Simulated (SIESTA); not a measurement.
MoRu under changes of volume

One of the cells (14.910 Å³/atom); the others are scaled copies at fixed shape and fractional positions:

```
CELL_PARAMETERS angstrom
2.77741 0.00000 0.00000
-1.38871 2.40531 0.00000
0.00000 0.00000 4.46371
ATOMIC_POSITIONS crystal
Ru 0.33333 0.66667 0.50000
Mo 0.66667 0.33333 0.00000
```

The cell comes from a database or a generator and needn't be the stable form of this composition.

- Program: SIESTA 5.4.2
- Functional: PBEsol
- Potentials or basis: PseudoDojo 0.4 standard (PBEsol files)
- Basis: DZP (energy shift 0.003 Ry; two zetas on semicore shells)
- Grid cutoff: 800 Ry
- Energy shift: 0.003 Ry
- k mesh: 11 × 11 × 6
- Occupations: fermi-dirac, width 0.05 eV
- Spin: no spin polarisation

```tsv
volume (Å³/atom)	energy over the lowest point (meV/atom)	pressure (GPa)
14.015	?	?
14.314	0.87	3.8
14.612	0.00	-2.6
14.910	10.31	-8.3
15.208	30.60	-13.4
15.506	59.75	-17.8
15.805	96.78	-21.8
```

Q: What does the run at 14.015 Å³/atom give?

A: Energy over the lowest point 14.31 meV/atom; pressure 10.9 GPa.

Worked out: A Birch-Murnaghan fit of order 3 (a polynomial in V^(-2/3)) to the other rows has its minimum at 14.48 Å³/atom with B0 = V·E''(V) = 309 GPa and B' = 4.9 at fixed shape and positions, which overstates the stiffness. It gives 14.52 meV/atom at 14.015 Å³/atom, against the run's 14.31, and -dE/dV = 11.0 GPa, against 10.9.

Energies are extrapolated to zero smearing.

Caveats: the basis of atomic orbitals isn't converged, which shifts pressures, moduli and gaps.

Timing: 7 timed runs behind this (PBEsol single point; inputs of 2 atoms) took 83 s to 1.7 min of wall time each (median 91 s), on one thread of Intel Xeon 6975P-C (Granite Rapids). Launch command of the longest: `siesta MoRu.fdf > MoRu.out 2>&1`. The hosts were shared with other jobs, which can slow a run.
